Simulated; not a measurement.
# Lu2SiO5: relaxation and properties, part 2 of 3

This session takes Lu2SiO5 and sets out to relax cell and atoms and compute bands, density of states and charges.

DFT PBEsol, scalar-relativistic, plane waves, PAW. Earlier steps stand in the parts before.

## (3) Relaxing cell and atoms

File input.yaml:

```yaml
crystal:
  lattice:
    - [7.1319035083, -3.32325, 0.0]
    - [7.1319035083, 3.32325, 0.0]
    - [-5.4609311758, 0.0, 8.6800492909]
  atoms:
    - { symbol: Lu, position: [0.9817, 0.73642, 0.66356] }
    - { symbol: Lu, position: [0.26358, 0.0183, 0.83644] }
    - { symbol: Lu, position: [0.0183, 0.26358, 0.33644] }
    - { symbol: Lu, position: [0.73642, 0.9817, 0.16356] }
    - { symbol: Lu, position: [0.71871, 0.20657, 0.53302] }
    - { symbol: Lu, position: [0.79343, 0.28129, 0.96698] }
    - { symbol: Lu, position: [0.28129, 0.79343, 0.46698] }
    - { symbol: Lu, position: [0.20657, 0.71871, 0.03302] }
    - { symbol: Si, position: [0.77394, 0.59054, 0.80696] }
    - { symbol: Si, position: [0.40946, 0.22606, 0.69304] }
    - { symbol: Si, position: [0.22606, 0.40946, 0.19304] }
    - { symbol: Si, position: [0.59054, 0.77394, 0.30696] }
    - { symbol: O, position: [0.9472, 0.6498, 0.8247] }
    - { symbol: O, position: [0.3502, 0.0528, 0.6753] }
    - { symbol: O, position: [0.0528, 0.3502, 0.1753] }
    - { symbol: O, position: [0.6498, 0.9472, 0.3247] }
    - { symbol: O, position: [0.6685, 0.0903, 0.6756] }
    - { symbol: O, position: [0.9097, 0.3315, 0.8244] }
    - { symbol: O, position: [0.3315, 0.9097, 0.3244] }
    - { symbol: O, position: [0.0903, 0.6685, 0.1756] }
    - { symbol: O, position: [0.2267, 0.3693, 0.5624] }
    - { symbol: O, position: [0.6307, 0.7733, 0.9376] }
    - { symbol: O, position: [0.7733, 0.6307, 0.4376] }
    - { symbol: O, position: [0.3693, 0.2267, 0.0624] }
    - { symbol: O, position: [0.079, 0.8854, 0.6027] }
    - { symbol: O, position: [0.1146, 0.921, 0.8973] }
    - { symbol: O, position: [0.921, 0.1146, 0.3973] }
    - { symbol: O, position: [0.8854, 0.079, 0.1027] }
    - { symbol: O, position: [0.4064, 0.4166, 0.3621] }
    - { symbol: O, position: [0.5834, 0.5936, 0.1379] }
    - { symbol: O, position: [0.5936, 0.5834, 0.6379] }
    - { symbol: O, position: [0.4166, 0.4064, 0.8621] }
basis:
  ecutwfc: 420
kpoints:
  mp_grid: { grid: [4, 4, 4] }
hamiltonian:
  xc: pbesol
scf:
  occupations: { method: gaussian, width: 0.02 }
output:
  forces: true
  stress: true
  eigenvalues: true
relax:
  adjacent_minimum: "off"
  f_tol: 0.005
  max_steps: 80
  cell: { stress_tol: 0.05 }
```

Command:

```sh
dft run input.yaml --threads 8 --pin off --max-ram 22528MiB --backend cpu --events-out ev --progress --plain --runs-dir out
```

Output:

```text
Warning: RAYON_NUM_THREADS=8 ignored (pool sized by the plan → 8); use --threads N
Engine: dft, x86_64-unknown-linux-gnu
Pseudopotentials: kind: paw
Pseudopotential: Lu, paw, valence charge 25, recommended cutoff 420 eV (normal), Lu.paw
Pseudopotential: Si, paw, valence charge 4, recommended cutoff 420 eV (normal), Si.paw
Pseudopotential: O, paw, valence charge 6, recommended cutoff 420 eV (normal), O.paw
Functional definition: PBEsol
  exchange = pbesol_x
  correlation = pbesol_c
Crystal: 32 atoms, lattice volume = 411.453 Å³
Basis set: ecut = 420 eV, 8037 PW (Γ), exchange–correlation on 108×108×144 points (8 copies of the dense FFT grid, shifted against one another)
Bands: 202, of which v1, the nominal top of the filled ones, is band 168 counted from 1 (167 counted from 0)
Symmetry: 4 space group operations
Space group: C2/c (ITA 15), of the structure as read, at distance tolerance 7.4e-5 Å
k-points: 24 of 64
Non-local potential: Lu, projectors of the file, l = 0: 3, l = 1: 2, l = 2: 2, l = 3: 3
Non-local potential: Si, projectors of the file, l = 0: 2, l = 1: 2, l = 2: 2
Non-local potential: O, projectors of the file, l = 0: 2, l = 1: 2, l = 2: 1
PAW form: soft (Blöchl's): semilocal exchange-correlation on the pseudo side does not see the compensation charge
PAW frozen core: Lu, regenerated for the run's functional, and the local potential with it (the file was generated under x = pbe(κ = 0.804, μ = 0.2195149727645171), c = pbe(β = 0.06672455060314922))
PAW frozen core: Si, regenerated for the run's functional, and the local potential with it (the file was generated under x = pbe(κ = 0.804, μ = 0.2195149727645171), c = pbe(β = 0.06672455060314922))
PAW frozen core: O, regenerated for the run's functional, and the local potential with it (the file was generated under x = pbe(κ = 0.804, μ = 0.2195149727645171), c = pbe(β = 0.06672455060314922))
PAW one-centre angular grid: Lu, 590 points (default); XC on 64 Gauss nodes
PAW one-centre angular grid: Si, 110 points (default); XC on 64 Gauss nodes
PAW one-centre angular grid: O, 110 points (default); XC on 64 Gauss nodes
Initial density: superposition of atomic densities (neutral atoms: chi_scale 0, normalization atom), corrected by the library's trained network
Initial wavefunctions: pseudopotential atomic-orbital guess
Functional: x = pbesol(κ = 0.804, μ = 0.12345679012345678), c = pbesol(β = 0.046)
SCF iter   1: F=—  HF=-130652.236747 eV  |F-HF|=—  |Δ(HF+E_count)|=         —  Δρ=1.46e-2  dr2=7.02e-1  ethr=1.77e-3  ⟨swp⟩=7.3  Hψ=24893  notcnv=0  defer=189
preconditioner: auto → Resta (q_TF=auto, 2.638 Å⁻¹)  ε∞=6.1  [insulator: Δε(μ)=4.244 eV  Ē_g=14.530 eV  σ=0.020 eV  W_gap=1.00  n_scr=126 (ndim 8)  ℏωp=32.7 eV  f_vac=0.111  D(μ)=0.00/eV (n_scr^D=0)  ε∞_Penn≈6.1]
SCF iter   2: F=—  HF=-130652.064569 eV  |F-HF|=—  |Δ(HF+E_count)|=   1.72e-1  Δρ=2.52e-3  dr2=1.35e-2  ethr=2.09e-4  ⟨swp⟩=3.8  Hψ=9750  notcnv=0  defer=690
SCF iter   3: F=—  HF=-130652.063281 eV  |F-HF|=—  |Δ(HF+E_count)|=   1.29e-3  Δρ=1.31e-3  dr2=5.36e-3  ethr=4.01e-6  ⟨swp⟩=3.0  Hψ=10532  notcnv=0  defer=690
SCF iter   4: F=—  HF=-130652.063846 eV  |F-HF|=—  |Δ(HF+E_count)|=   5.65e-4  Δρ=5.71e-4  dr2=1.20e-3  ethr=1.60e-6  ⟨swp⟩=2.0  Hψ=7205  notcnv=0  defer=690
SCF iter   5: F=—  HF=-130652.063476 eV  |F-HF|=—  |Δ(HF+E_count)|=   3.70e-4  Δρ=2.15e-4  dr2=1.58e-4  ethr=3.56e-7  ⟨swp⟩=3.4  Hψ=11857  notcnv=0  defer=690
SCF iter   6: F=—  HF=-130652.063487 eV  |F-HF|=—  |Δ(HF+E_count)|=   1.12e-5  Δρ=1.03e-4  dr2=4.56e-5  ethr=4.71e-8  ⟨swp⟩=2.9  Hψ=10570  notcnv=0  defer=690
SCF iter   7: F=—  HF=-130652.063476 eV  |F-HF|=—  |Δ(HF+E_count)|=   1.12e-5  Δρ=5.26e-5  dr2=1.13e-5  ethr=1.36e-8  ⟨swp⟩=2.0  Hψ=8218  notcnv=0  defer=690
SCF iter   8: F=—  HF=-130652.063478 eV  |F-HF|=—  |Δ(HF+E_count)|=   2.28e-6  Δρ=1.43e-5  dr2=1.28e-6  ethr=3.37e-9  ⟨swp⟩=2.0  Hψ=8178  notcnv=0  defer=690
SCF iter   9: F=—  HF=-130652.063479 eV  |F-HF|=—  |Δ(HF+E_count)|=   1.46e-6  Δρ=1.15e-5  dr2=5.36e-7  ethr=3.82e-10  ⟨swp⟩=3.0  Hψ=10243  notcnv=0  defer=690
SCF iter  10: F=—  HF=-130652.063479 eV  |F-HF|=—  |Δ(HF+E_count)|=   4.92e-7  Δρ=5.18e-6  dr2=1.65e-7  ethr=1.60e-10  ⟨swp⟩=3.0  Hψ=11249  notcnv=0  defer=690
SCF iter  11: F=-130652.063479 eV  HF=-130652.063479 eV  |F-HF|=5.24e-10  |Δ(HF+E_count)|=   7.80e-8  Δρ=1.86e-6  dr2=2.01e-8  ethr=2.98e-11  ⟨swp⟩=15.9  Hψ=38594  notcnv=0
SCF 1 converged in 11 iterations: F = -130652.063479 eV  dr2 = 2.01e-8
relax step   1: F+E_penalty+E_count = -130652.06347890 eV  Δ(F+E_penalty+E_count) = +0.000e0 eV  max|allowed force component| = 4.912e-1 eV/Å  Δτ_max = 0.0000 Å  P = -1.218 GPa  Ω = 411.453 Å³  (11 SCF iters, dr2 threshold 1.00e-7 eV, accepted)
[... from here on, the SCF cycles and remarks between the steps are left out ...]
relax step   2: F+E_penalty+E_count = -130652.15284422 eV  Δ(F+E_penalty+E_count) = -8.937e-2 eV  max|allowed force component| = 1.386e-1 eV/Å  Δτ_max = 0.0191 Å  P = +1.312 GPa  Ω = 403.917 Å³  energy of the carried Pulay correction = +3.186e-2 eV  (8 SCF iters, dr2 threshold 3.20e-6 eV, accepted)
relax step   3: F+E_penalty+E_count = -130652.15749643 eV  Δ(F+E_penalty+E_count) = -4.652e-3 eV  max|allowed force component| = 7.421e-2 eV/Å  Δτ_max = 0.0075 Å  P = +0.288 GPa  Ω = 406.298 Å³  energy of the carried Pulay correction = +2.173e-2 eV  (7 SCF iters, dr2 threshold 3.20e-6 eV, accepted)
relax step   4: F+E_penalty+E_count = -130652.15799814 eV  Δ(F+E_penalty+E_count) = -5.017e-4 eV  max|allowed force component| = 2.749e-2 eV/Å  Δτ_max = 0.0111 Å  P = -0.010 GPa  Ω = 406.767 Å³  energy of the carried Pulay correction = +1.975e-2 eV  (7 SCF iters, dr2 threshold 3.72e-7 eV, accepted)
relax step   5: F+E_penalty+E_count = -130652.15790660 eV  Δ(F+E_penalty+E_count) = +9.154e-5 eV  max|allowed force component| = 1.323e-2 eV/Å  Δτ_max = 0.0031 Å  P = +0.004 GPa  Ω = 406.868 Å³  energy of the carried Pulay correction = +1.932e-2 eV  (7 SCF iters, dr2 threshold 4.72e-8 eV, accepted)
relax step   6: F+E_penalty+E_count = -130652.15781359 eV  Δ(F+E_penalty+E_count) = +9.301e-5 eV  max|allowed force component| = 2.130e-3 eV/Å  Δτ_max = 0.0012 Å  P = -0.002 GPa  Ω = 406.898 Å³  energy of the carried Pulay correction = +1.919e-2 eV  (7 SCF iters, dr2 threshold 1.09e-8 eV, accepted)
relax step   7: F+E_penalty+E_count = -130652.13997594 eV  Δ(F+E_penalty+E_count) = +1.784e-2 eV  max|allowed force component| = 2.316e-3 eV/Å  Δτ_max = 0.0000 Å  P = -0.074 GPa  Ω = 406.898 Å³  stress off target by 9.86e-2 GPa  SCF on the basis re-selected at this cell (its energy is not comparable with the rows above)  (7 SCF iters)
relax step   8: F+E_penalty+E_count = -130652.14120216 eV  Δ(F+E_penalty+E_count) = -1.226e-3 eV  max|allowed force component| = 4.760e-3 eV/Å  Δτ_max = 0.0021 Å  P = -0.007 GPa  Ω = 406.632 Å³  energy of the carried Pulay correction = +1.138e-3 eV  (8 SCF iters, dr2 threshold 2.43e-8 eV, accepted)
relax step   9: F+E_penalty+E_count = -130652.14007675 eV  Δ(F+E_penalty+E_count) = +1.125e-3 eV  max|allowed force component| = 4.760e-3 eV/Å  Δτ_max = 0.0000 Å  P = -0.010 GPa  Ω = 406.632 Å³  stress off target by 1.34e-2 GPa  SCF on the basis re-selected at this cell (its energy is not comparable with the rows above)  (6 SCF iters)
basis re-selected at this cell: Δ(F+E_penalty+E_count) = +1.125e-3 eV, ΔP = -0.003 GPa vs the last step (what re-selecting the basis moved, of the pressure what is left beyond the Pulay correction that the steps carried, after the strain that the cell walked since its last selection, with what the two solves' SCF thresholds leave and, on support functions, any second-order correction that the steps lacked; it is no measure of the basis error at this ecutwfc). This SCF's stress stands 1.34e-2 GPa from its target on what of the cell is left free (relax.cell.stress_tol is 5.00e-2 GPa) and its largest allowed force component is 4.76e-3 eV/Å (relax.f_tol is 5.00e-3 eV/Å): within both
SCF converged after 6 iterations
Free energy (F): -130652.140077 eV
Harris-Foulkes:  -130652.140077 eV  (|F-HF|=2.91e-11)
Internal energy: -130652.140077 eV  (E = F + TS)
E sigma→0 (E₀):  -130652.140077 eV
Fermi energy:    11.573987 eV
--- Per-component energies (eV) ---
  E_band       = -30.672617
  E_kinetic    = 7074.421668
  E_local      = -66083.937830  (includes V_loc(G=0)·N_el)
  E_nonlocal   = 5727.608700
  E_hartree    = 27667.690166
  E_xc         = -3430.680753
  E_vxc        = -4147.725468  (∫ρ·V_xc dr)
  E_paw        = -63095.044556  (= ΣΔE_a)
  E_vpaw       = 2063.530995  (= ΣTr[D̂ρ^β])
  E_aug_tail   = 0.049906  (compensation charges beyond the density's cutoff)
  E_ewald      = -38522.616719
  E_core_change = 10.369342  (= ΣΔE_core)
  E_smearing   = -0.000000  (= −TS)
  E_closure    = -0.000000  (closes the sum)
  Σ components = -130652.140077   (vs F -130652.140077, Δ=0.00e0)
--- Forces (eV/Å), atoms counted from 1 ---
  atom   1  Lu     0.00475965     0.00013089     0.00142426
  atom   2  Lu    -0.00475965     0.00013089    -0.00142426
  atom   3  Lu    -0.00475965    -0.00013089    -0.00142426
  atom   4  Lu     0.00475965    -0.00013089     0.00142426
  atom   5  Lu     0.00084953    -0.00209396    -0.00152216
  atom   6  Lu    -0.00084953    -0.00209396     0.00152216
  atom   7  Lu    -0.00084953     0.00209396     0.00152216
  atom   8  Lu     0.00084953     0.00209396    -0.00152216
  atom   9  Si    -0.00072604     0.00053371     0.00014837
  atom  10  Si     0.00072604     0.00053371    -0.00014837
  atom  11  Si     0.00072604    -0.00053371    -0.00014837
  atom  12  Si    -0.00072604    -0.00053371     0.00014837
  atom  13  O     -0.00019717    -0.00082168     0.00014751
  atom  14  O      0.00019717    -0.00082168    -0.00014751
  atom  15  O      0.00019717     0.00082168    -0.00014751
  atom  16  O     -0.00019717     0.00082168     0.00014751
  atom  17  O      0.00029218    -0.00006723     0.00094922
  atom  18  O     -0.00029218    -0.00006723    -0.00094922
  atom  19  O     -0.00029218     0.00006723    -0.00094922
  atom  20  O      0.00029218     0.00006723     0.00094922
  atom  21  O     -0.00022334    -0.00062651     0.00051707
  atom  22  O      0.00022334    -0.00062651    -0.00051707
  atom  23  O      0.00022334     0.00062651    -0.00051707
  atom  24  O     -0.00022334     0.00062651     0.00051707
  atom  25  O      0.00018465     0.00050238     0.00049948
  atom  26  O     -0.00018465     0.00050238    -0.00049948
  atom  27  O     -0.00018465    -0.00050238    -0.00049948
  atom  28  O      0.00018465    -0.00050238     0.00049948
  atom  29  O     -0.00086293    -0.00103866    -0.00197755
  atom  30  O      0.00086293    -0.00103866     0.00197755
  atom  31  O      0.00086293     0.00103866     0.00197755
  atom  32  O     -0.00086293     0.00103866    -0.00197755
  max |Σ_I F_I| component: 1.08e-18 eV/Å
--- Stress (GPa, compression-positive) ---
       -0.007944       0.000000       0.000252
        0.000000      -0.007310       0.000000
        0.000252       0.000000      -0.013378
  P = ⅓ Tr σ = -0.0095 GPa (-0.095 kbar)
--- Band table (eV; the first three rows and the last of 24) ---
  k-point 0: bands = ["-43.8084", "-43.8069", "-43.8010", "-43.8003", "-43.6464", "-43.6422", "-43.6392", "-43.6342", "-14.9916", "-14.9722", "-14.9056", "-14.9035", "-14.8559", "-14.8400", "-14.8039", "-14.7786", "-14.7359", "-14.7046", "-14.6770", "-14.6618", "-14.6034", "-14.5951", "-14.5940", "-14.5734", "-14.5054", "-14.5040", "-14.4583", "-14.4425", "-14.4268", "-14.4160", "-14.3803", "-14.3200", "-9.1822", "-8.7756", "-8.7492", "-8.7456", "-7.5885", "-7.5401", "-7.4513", "-7.4407", "-7.3967", "-7.3617", "-7.3194", "-7.3176", "-7.3155", "-7.2078", "-7.1548", "-7.1415", "-6.0747", "-6.0012", "-5.9683", "-5.8762", "2.8342", "3.1575", "3.2938", "3.4655", "4.4760", "4.5061", "4.6100", "4.7040", "4.8495", "4.8747", "4.8756", "5.0976", "5.1022", "5.2178", "5.5009", "5.7133", "5.8022", "6.0295", "6.0809", "6.1415", "6.1586", "6.4097", "6.4156", "6.4701", "6.5472", "6.5823", "6.6684", "6.7128", "6.8437", "6.8441", "6.8840", "6.9376", "6.9391", "7.0063", "7.0613", "7.0892", "7.0966", "7.1556", "7.1787", "7.1794", "7.1842", "7.2211", "7.2365", "7.2693", "7.2753", "7.2967", "7.3054", "7.3196", "7.3816", "7.3956", "7.4314", "7.4398", "7.4595", "7.4710", "7.4941", "7.5268", "7.5305", "7.5440", "7.5632", "7.5632", "7.5786", "7.5794", "7.5849", "7.6153", "7.6304", "7.6313", "7.6409", "7.6445", "7.6530", "7.6628", "7.6706", "7.6809", "7.6906", "7.6913", "7.7058", "7.7074", "7.7149", "7.7190", "7.7267", "7.7408", "7.7471", "7.7732", "7.7813", "7.7877", "7.8140", "7.8268", "7.8342", "7.8402", "7.8776", "7.9179", "7.9666", "7.9801", "8.0011", "8.0197", "8.0648", "8.1202", "8.1556", "8.2325", "8.2517", "8.3690", "8.4395", "8.4659", "8.4680", "8.5996", "8.6882", "8.6896", "8.7291", "8.7310", "8.8045", "8.8476", "8.8888", "8.9933", "8.9953", "9.0849", "9.1041", "9.3815", "13.7665", "14.9118", "15.2722", "15.3404", "15.3703", "15.6791", "15.7329", "15.8826", "15.9519", "16.0636", "16.1820", "16.4774", "16.5207", "16.5484", "16.5857", "16.6304", "16.7086", "16.7271", "16.8786", "16.9120", "17.1087", "17.2125", "17.3088", "17.3450", "17.4536", "17.5871", "17.5994", "17.6981", "17.7289", "17.8046", "18.0193", "18.3916", "18.4119", "18.5332"]
[... 3 lines left out ...]
--- Relaxed structure (7 steps of the walk, 7 accepted, 2 SCFs on fresh bases) ---
  F+E_penalty+E_count = -130652.14007675 eV   max|allowed force component| = 4.760e-3 eV/Å   (the final SCF, on the basis selected at the relaxed cell)
  cell:  # Å, volume = 406.6319 Å³
    - [7.127161991310406, -3.311152804694928, 0.0126461362063471]
    - [7.127161991310406, 3.311152804694928, 0.0126461362063471]
    - [-5.44190929988683, -4.8186261410089605e-33, 8.60574720062966]
  atoms:
    - { symbol: Lu, position: [0.9835485492572813, 0.73599176144306, 0.663402794453646] }
    - { symbol: Lu, position: [0.2640082385569399, 0.016451450742718587, 0.836597205546354] }
    - { symbol: Lu, position: [0.016451450742718532, 0.26400823855693983, 0.33659720554635386] }
    - { symbol: Lu, position: [0.7359917614430601, 0.9835485492572814, 0.16340279445364614] }
    - { symbol: Lu, position: [0.7204305409821088, 0.20686246696468186, 0.533937140812861] }
    - { symbol: Lu, position: [0.7931375330353183, 0.2795694590178913, 0.966062859187139] }
    - { symbol: Lu, position: [0.2795694590178913, 0.7931375330353183, 0.46606285918713913] }
    - { symbol: Lu, position: [0.2068624669646817, 0.7204305409821088, 0.0339371408128609] }
    - { symbol: Si, position: [0.7751650597117425, 0.5903611609863383, 0.8069359686171027] }
    - { symbol: Si, position: [0.40963883901366166, 0.2248349402882574, 0.6930640313828973] }
    - { symbol: Si, position: [0.22483494028825748, 0.4096388390136617, 0.1930640313828974] }
    - { symbol: Si, position: [0.5903611609863383, 0.7751650597117425, 0.30693596861710254] }
    - { symbol: O, position: [0.9501016577738642, 0.6484580930614732, 0.8238696941281055] }
    - { symbol: O, position: [0.3515419069385267, 0.04989834222613579, 0.6761303058718944] }
    - { symbol: O, position: [0.04989834222613576, 0.35154190693852666, 0.17613030587189443] }
    - { symbol: O, position: [0.6484580930614736, 0.9501016577738646, 0.3238696941281056] }
    - { symbol: O, position: [0.6712554009403532, 0.08993431624169959, 0.676325252889106] }
    - { symbol: O, position: [0.9100656837583003, 0.3287445990596469, 0.8236747471108941] }
    - { symbol: O, position: [0.3287445990596469, 0.9100656837583004, 0.3236747471108938] }
    - { symbol: O, position: [0.08993431624169966, 0.6712554009403533, 0.17632525288910622] }
    - { symbol: O, position: [0.22580039635471588, 0.36974387173393036, 0.5614638255022575] }
    - { symbol: O, position: [0.6302561282660697, 0.7741996036452841, 0.9385361744977427] }
    - { symbol: O, position: [0.7741996036452842, 0.6302561282660698, 0.4385361744977427] }
    - { symbol: O, position: [0.3697438717339303, 0.22580039635471583, 0.06146382550225737] }
    - { symbol: O, position: [0.07931329975551282, 0.8849552514243854, 0.6020626407594615] }
    - { symbol: O, position: [0.11504474857561459, 0.9206867002444874, 0.8979373592405386] }
    - { symbol: O, position: [0.9206867002444876, 0.11504474857561481, 0.39793735924053875] }
    - { symbol: O, position: [0.8849552514243851, 0.07931329975551267, 0.10206264075946127] }
    - { symbol: O, position: [0.404497514223529, 0.41853518274479395, 0.3642280062616343] }
    - { symbol: O, position: [0.5814648172552065, 0.5955024857764714, 0.13577199373836563] }
    - { symbol: O, position: [0.5955024857764712, 0.5814648172552064, 0.6357719937383657] }
    - { symbol: O, position: [0.41853518274479384, 0.40449751422352886, 0.8642280062616343] }
```

Run time: 3.9 min. Hardware: 8 threads of Intel Xeon Platinum 8259CL at 2.50GHz (Skylake/Cascade Lake), shared host; peak memory 4 GiB.

Step by step:

```csv
step,energy from step 1 (eV/cell),largest force component (eV/Å),pressure (GPa),volume (Å³)
1,0.0000,0.4912,-1.22,411.45
2,-0.0894,0.1386,1.31,403.92
3,-0.0940,0.0742,0.29,406.30
4,-0.0945,0.0275,-0.01,406.77
5,-0.0944,0.0132,0.00,406.87
6,-0.0943,0.0021,0.00,406.90
7,-0.0765,0.0023,-0.07,406.90
8,-0.0777,0.0048,-0.01,406.63
9,-0.0766,0.0048,-0.01,406.63
```

Step 1 is the start. Steps 7, 9 each repeat the geometry before them on a plane-wave basis chosen anew, so the energy can jump there without any move.

|  | before | after | change |
| --- | --- | --- | --- |
| a (Å) | 7.868 | 7.859 | -0.1 % |
| b (Å) | 7.868 | 7.859 | -0.1 % |
| c (Å) | 10.255 | 10.182 | -0.7 % |
| α (°) | 118.86 | 118.90 | 0.0 % |
| β (°) | 118.86 | 118.90 | 0.0 % |
| γ (°) | 49.97 | 49.84 | -0.3 % |
| volume (Å³/atom) | 12.86 | 12.71 | -1.2 % |
| shortest distance (Å) | 1.614 | 1.623 | +0.5 % |
| space group (0.01 Å) | C2/c | C2/c | same |

The run keeps the 4 symmetry operations of the start, so it could not have lowered the symmetry.

(Part 2 of 3 ends here.)
